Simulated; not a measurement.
# Al3GaN4: tests of the settings

This session on Al3GaN4 sets out to test the mixing step, then test the length of the Broyden history.

Program: an electronic-structure code. Level of theory: DFT PBE, scalar-relativistic, plane waves, PAW. These are calculated values, not measurements.

1 further run of the same task is left out (set aside as unsound or not needed). Runs told in other sessions of the task aren't counted.

## 1. The starting structure

Symmetry: P-43m, No. 215, cubic system. The conventional cell has a = 4.401 Å, b = 4.401 Å, c = 4.401 Å, α = 90.00°, β = 90.00°, γ = 90.00°. Around Al (site symmetry -42m) lie 4 N at 1.89 Å. Ga (site symmetry -43m) is surrounded by 4 N at 1.95 Å. Around N (site symmetry 3m) lie 3 Al at 1.89 Å and 1 Ga at 1.95 Å.

Structure file:

```xyz
8
Lattice="4.4014 0.0000 0.0000 0.0000 4.4014 0.0000 0.0000 0.0000 4.4014" Properties=species:S:1:pos:R:3 pbc="T T T"
Al    2.2007    2.2007    0.0000
Al    2.2007    0.0000    2.2007
Al    0.0000    2.2007    2.2007
Ga    0.0000    0.0000    0.0000
N     3.2754    3.2754    1.1260
N     3.2754    1.1260    3.2754
N     1.1260    3.2754    3.2754
N     1.1260    1.1260    1.1260
```

The structure comes from the Materials Project (structure only); it is used as listed.

## 2. The base run, which the others are set against

input.yaml

```yaml
crystal:
  lattice:
    - [4.40143853, 0.0, 0.0]
    - [0.0, 4.40143853, 0.0]
    - [0.0, 0.0, 4.40143853]
  atoms:
    - { symbol: Al, position: [0.5, 0.5, 0.0] }
    - { symbol: Al, position: [0.5, 0.0, 0.5] }
    - { symbol: Al, position: [0.0, 0.5, 0.5] }
    - { symbol: Ga, position: [0.0, 0.0, 0.0] }
    - { symbol: "N", position: [0.74416343, 0.74416343, 0.25583657] }
    - { symbol: "N", position: [0.74416343, 0.25583657, 0.74416343] }
    - { symbol: "N", position: [0.25583657, 0.74416343, 0.74416343] }
    - { symbol: "N", position: [0.25583657, 0.25583657, 0.25583657] }
basis:
  ecutwfc: 420
kpoints:
  mp_grid: { grid: [6, 6, 6] }
hamiltonian:
  xc: pbe
scf:
  occupations: { method: gaussian, width: 0.02 }
output:
  forces: true
  stress: true
  eigenvalues: true
  populations: true
  write_density: true
  write_potential: true
  elf: true
  volumetric_format: npy
```

It was run beforehand and gave: -867.5623 eV/atom at zero smearing, pressure 4.99 GPa, largest force 0.022 eV/Å, gap on the mesh 3.46 eV, in 6 SCF cycles and 6 s.

## 3. Mixing step: 0.02

Changes to input.yaml since step 2:

```diff
@@ -22,2 +22,6 @@
   occupations: { method: gaussian, width: 0.02 }
+  mixing: { beta: 0.02 }
+  max_iter: 120
+  lower_state_search: "off"
+  initial_density: { chi_scale: 0, normalization: atom }
 output:
@@ -26,6 +30 @@
   eigenvalues: true
-  populations: true
-  write_density: true
-  write_potential: true
-  elf: true
-  volumetric_format: npy
```

The run is started by

```
dft run input.yaml --threads 2 --pin off --max-ram 5120MiB --backend cpu --events-out ev --progress --plain --runs-dir out
```

Log, cut to the lines that bear on the results:

```text
Warning: RAYON_NUM_THREADS=2 ignored (pool sized by the plan → 2); use --threads N
[...]
Pseudopotentials: kind: paw
Pseudopotential: Al, paw, valence charge 3, recommended cutoff 420 eV (normal), Al.paw
Pseudopotential: Ga, paw, valence charge 13, recommended cutoff 420 eV (normal), Ga.paw
Pseudopotential: N, paw, valence charge 5, recommended cutoff 420 eV (normal), N.paw
Functional definition: PBE
[...]
Crystal: 8 atoms, lattice volume = 85.268 Å³
Basis set: ecut = 420 eV, 1743 PW (Γ), exchange–correlation on 60×60×60 points (8 copies of the dense FFT grid, shifted against one another)
Bands: 29, of which v1, the nominal top of the filled ones, is band 21 counted from 1 (20 counted from 0)
Symmetry: 24 space group operations
Space group: P-43m (ITA 215), of the structure as read, at distance tolerance 4.4e-5 Å
k-points: 20 of 216 (time reversal used)
[...]
SCF iter   1: F=—  HF=-6949.721025 eV  |F-HF|=—  |Δ(HF+E_count)|=         —  Δρ=1.74e-1  dr2=3.11e1  ethr=3.10e-3  ⟨swp⟩=7.2  Hψ=2719  notcnv=0
[...]
SCF iter   9: F=-6940.498362 eV  HF=-6940.498362 eV  |F-HF|=9.42e-9  |Δ(HF+E_count)|=   9.25e-7  Δρ=6.10e-6  dr2=2.11e-8  ethr=2.38e-10  ⟨swp⟩=10.4  Hψ=2928  notcnv=0
[...]
SCF converged after 9 iterations
Free energy (F): -6940.498362 eV
[...]
E sigma→0 (E₀):  -6940.498362 eV
Fermi energy:    9.388907 eV
[...]
--- Forces (eV/Å), atoms counted from 1 ---
  atom   1  Al    -0.00000000     0.00000000    -0.00000000
  atom   2  Al    -0.00000000     0.00000000     0.00000000
  atom   3  Al    -0.00000000     0.00000000     0.00000000
  atom   4  Ga    -0.00000000     0.00000000    -0.00000000
  atom   5  N     -0.01266147    -0.01266147     0.01266147
  atom   6  N     -0.01266147     0.01266147    -0.01266147
  atom   7  N      0.01266147    -0.01266147    -0.01266147
  atom   8  N      0.01266147     0.01266147     0.01266147
[...]
--- Stress (GPa, compression-positive) ---
        4.990777      -0.000000       0.000000
        0.000000       4.990777      -0.000000
        0.000000      -0.000000       4.990777
  P = ⅓ Tr σ = 4.9908 GPa (49.908 kbar)
--- Band table (eV; the first three rows and the last of 20) ---
  k-point 0: bands = ["-7.5227", "-5.8055", "-5.8055", "-5.8055", "-5.0330", "-5.0330", "-4.0682", "-4.0682", "-4.0682", "1.9428", "2.8141", "2.8141", "5.6830", "5.6830", "5.6830", "5.6914", "5.6914", "5.6914", "7.6603", "7.6603", "7.6603", "11.1175", "11.1175", "11.1175", "11.1679", [...]
[...]
```

Run time: 5.3 s. Hardware: 2 threads of Intel Xeon at 2.50GHz (Skylake/Cascade Lake), shared host; peak memory 0.34 GiB.

Read-out: -867.5623 eV/atom at zero smearing, pressure 4.99 GPa, largest force 0.022 eV/Å and a gap of 3.46 eV on the mesh.

## 4. Mixing step set to 0.1

Changes to input.yaml since step 3:

```diff
@@ -22,3 +22,3 @@
   occupations: { method: gaussian, width: 0.02 }
-  mixing: { beta: 0.02 }
+  mixing: { beta: 0.1 }
   max_iter: 120
```

The run is started by

```
dft run input.yaml --threads 2 --pin off --max-ram 5120MiB --backend cpu --events-out ev --progress --plain --runs-dir out
```

Log, cut to the lines that bear on the results:

```text
Warning: RAYON_NUM_THREADS=2 ignored (pool sized by the plan → 2); use --threads N
[...]
[... 5 set-up lines as earlier in the session ...]
[...]
Crystal: 8 atoms, lattice volume = 85.268 Å³
Basis set: ecut = 420 eV, 1743 PW (Γ), exchange–correlation on 60×60×60 points (8 copies of the dense FFT grid, shifted against one another)
Bands: 29, of which v1, the nominal top of the filled ones, is band 21 counted from 1 (20 counted from 0)
[... 2 set-up lines as earlier in the session ...]
k-points: 20 of 216 (time reversal used)
[...]
SCF converged after 9 iterations
Free energy (F): -6940.498362 eV
[...]
E sigma→0 (E₀):  -6940.498362 eV
Fermi energy:    9.388912 eV
[...]
--- Forces (eV/Å), atoms counted from 1 ---
  atom   1  Al    -0.00000000     0.00000000    -0.00000000
  atom   2  Al    -0.00000000     0.00000000     0.00000000
  atom   3  Al    -0.00000000    -0.00000000     0.00000000
  atom   4  Ga    -0.00000000     0.00000000    -0.00000000
  atom   5  N     -0.01263337    -0.01263337     0.01263337
  atom   6  N     -0.01263337     0.01263337    -0.01263337
  atom   7  N      0.01263337    -0.01263337    -0.01263337
  atom   8  N      0.01263337     0.01263337     0.01263337
[...]
--- Stress (GPa, compression-positive) ---
        4.990693       0.000000      -0.000000
        0.000000       4.990693      -0.000000
        0.000000      -0.000000       4.990693
  P = ⅓ Tr σ = 4.9907 GPa (49.907 kbar)
--- Band table (eV; the first three rows and the last of 20) ---
[... band rows left out ...]
[...]
```

It took 5.2 s on 2 threads of Intel Xeon at 2.50GHz (Skylake/Cascade Lake), shared host; peak memory 0.34 GiB.

Read-out: -867.5623 eV/atom at zero smearing, pressure 4.99 GPa, largest force 0.022 eV/Å and a gap of 3.46 eV on the mesh.

## 5. Mixing step: 0.2

Changes to input.yaml since step 4:

```diff
@@ -22,3 +22,3 @@
   occupations: { method: gaussian, width: 0.02 }
-  mixing: { beta: 0.1 }
+  mixing: { beta: 0.2 }
   max_iter: 120
```

The run is started by

```
dft run input.yaml --threads 2 --pin off --max-ram 5120MiB --backend cpu --events-out ev --progress --plain --runs-dir out
```

Log, cut to the lines that bear on the results:

```text
Warning: RAYON_NUM_THREADS=2 ignored (pool sized by the plan → 2); use --threads N
[...]
[... 5 set-up lines as earlier in the session ...]
[...]
Crystal: 8 atoms, lattice volume = 85.268 Å³
Basis set: ecut = 420 eV, 1743 PW (Γ), exchange–correlation on 60×60×60 points (8 copies of the dense FFT grid, shifted against one another)
Bands: 29, of which v1, the nominal top of the filled ones, is band 21 counted from 1 (20 counted from 0)
[... 2 set-up lines as earlier in the session ...]
k-points: 20 of 216 (time reversal used)
[...]
SCF converged after 9 iterations
Free energy (F): -6940.498362 eV
[...]
E sigma→0 (E₀):  -6940.498362 eV
Fermi energy:    9.388916 eV
[...]
--- Forces (eV/Å), atoms counted from 1 ---
  atom   1  Al    -0.00000000    -0.00000000    -0.00000000
  atom   2  Al    -0.00000000     0.00000000    -0.00000000
  atom   3  Al    -0.00000000     0.00000000    -0.00000000
  atom   4  Ga    -0.00000000     0.00000000    -0.00000000
  atom   5  N     -0.01262696    -0.01262696     0.01262696
  atom   6  N     -0.01262696     0.01262696    -0.01262696
  atom   7  N      0.01262696    -0.01262696    -0.01262696
  atom   8  N      0.01262696     0.01262696     0.01262696
[...]
--- Stress (GPa, compression-positive) ---
        4.990711      -0.000000       0.000000
       -0.000000       4.990711      -0.000000
        0.000000      -0.000000       4.990711
  P = ⅓ Tr σ = 4.9907 GPa (49.907 kbar)
--- Band table (eV; the first three rows and the last of 20) ---
[... band rows left out ...]
[...]
```

It took 5.3 s on 2 threads of Intel Xeon at 2.50GHz (Skylake/Cascade Lake), shared host; peak memory 0.34 GiB.

This run gives -867.5623 eV/atom at zero smearing, pressure 4.99 GPa, largest force 0.022 eV/Å and a gap of 3.46 eV on the mesh.

## 6. Mixing step set to 0.4

Changes to input.yaml since step 5:

```diff
@@ -22,3 +22,3 @@
   occupations: { method: gaussian, width: 0.02 }
-  mixing: { beta: 0.2 }
+  mixing: { beta: 0.4 }
   max_iter: 120
```

The run is started by

```
dft run input.yaml --threads 2 --pin off --max-ram 5120MiB --backend cpu --events-out ev --progress --plain --runs-dir out
```

Log, cut to the lines that bear on the results:

```text
Warning: RAYON_NUM_THREADS=2 ignored (pool sized by the plan → 2); use --threads N
[...]
[... 5 set-up lines as earlier in the session ...]
[...]
Crystal: 8 atoms, lattice volume = 85.268 Å³
Basis set: ecut = 420 eV, 1743 PW (Γ), exchange–correlation on 60×60×60 points (8 copies of the dense FFT grid, shifted against one another)
Bands: 29, of which v1, the nominal top of the filled ones, is band 21 counted from 1 (20 counted from 0)
[... 2 set-up lines as earlier in the session ...]
k-points: 20 of 216 (time reversal used)
[...]
SCF converged after 9 iterations
Free energy (F): -6940.498362 eV
[...]
E sigma→0 (E₀):  -6940.498362 eV
Fermi energy:    9.388920 eV
[...]
--- Forces (eV/Å), atoms counted from 1 ---
  atom   1  Al    -0.00000000     0.00000000     0.00000000
  atom   2  Al    -0.00000000     0.00000000     0.00000000
  atom   3  Al    -0.00000000     0.00000000    -0.00000000
  atom   4  Ga    -0.00000000     0.00000000     0.00000000
  atom   5  N     -0.01263150    -0.01263150     0.01263150
  atom   6  N     -0.01263150     0.01263150    -0.01263150
  atom   7  N      0.01263150    -0.01263150    -0.01263150
  atom   8  N      0.01263150     0.01263150     0.01263150
[...]
--- Stress (GPa, compression-positive) ---
        4.990749      -0.000000       0.000000
       -0.000000       4.990749       0.000000
        0.000000      -0.000000       4.990749
  P = ⅓ Tr σ = 4.9907 GPa (49.907 kbar)
--- Band table (eV; the first three rows and the last of 20) ---
[... band rows left out ...]
[...]
```

It took 5.2 s on 2 threads of Intel Xeon at 2.50GHz (Skylake/Cascade Lake), shared host; peak memory 0.34 GiB.

This run gives -867.5623 eV/atom at zero smearing, pressure 4.99 GPa, largest force 0.022 eV/Å and a gap of 3.46 eV on the mesh.

## 7. Mixing step set to 0.8

Changes to input.yaml since step 6:

```diff
@@ -22,3 +22,3 @@
   occupations: { method: gaussian, width: 0.02 }
-  mixing: { beta: 0.4 }
+  mixing: { beta: 0.8 }
   max_iter: 120
```

The run is started by

```
dft run input.yaml --threads 2 --pin off --max-ram 5120MiB --backend cpu --events-out ev --progress --plain --runs-dir out
```

Log, cut to the lines that bear on the results:

```text
Warning: RAYON_NUM_THREADS=2 ignored (pool sized by the plan → 2); use --threads N
[...]
[... 5 set-up lines as earlier in the session ...]
[...]
Crystal: 8 atoms, lattice volume = 85.268 Å³
Basis set: ecut = 420 eV, 1743 PW (Γ), exchange–correlation on 60×60×60 points (8 copies of the dense FFT grid, shifted against one another)
Bands: 29, of which v1, the nominal top of the filled ones, is band 21 counted from 1 (20 counted from 0)
[... 2 set-up lines as earlier in the session ...]
k-points: 20 of 216 (time reversal used)
[...]
SCF converged after 9 iterations
Free energy (F): -6940.498362 eV
[...]
E sigma→0 (E₀):  -6940.498362 eV
Fermi energy:    9.388917 eV
[...]
--- Forces (eV/Å), atoms counted from 1 ---
  atom   1  Al    -0.00000000     0.00000000    -0.00000000
  atom   2  Al    -0.00000000     0.00000000     0.00000000
  atom   3  Al    -0.00000000     0.00000000     0.00000000
  atom   4  Ga    -0.00000000    -0.00000000     0.00000000
  atom   5  N     -0.01263984    -0.01263984     0.01263984
  atom   6  N     -0.01263984     0.01263984    -0.01263984
  atom   7  N      0.01263984    -0.01263984    -0.01263984
  atom   8  N      0.01263984     0.01263984     0.01263984
[...]
--- Stress (GPa, compression-positive) ---
        4.990777      -0.000000       0.000000
       -0.000000       4.990777      -0.000000
        0.000000      -0.000000       4.990777
  P = ⅓ Tr σ = 4.9908 GPa (49.908 kbar)
--- Band table (eV; the first three rows and the last of 20) ---
[... band rows left out ...]
[...]
```

Run time: 5.2 s. Hardware: 2 threads of Intel Xeon at 2.50GHz (Skylake/Cascade Lake), shared host; peak memory 0.34 GiB.

Read-out: -867.5623 eV/atom at zero smearing, pressure 4.99 GPa, largest force 0.022 eV/Å and a gap of 3.46 eV on the mesh.

(Continued in part 2 of 2.)
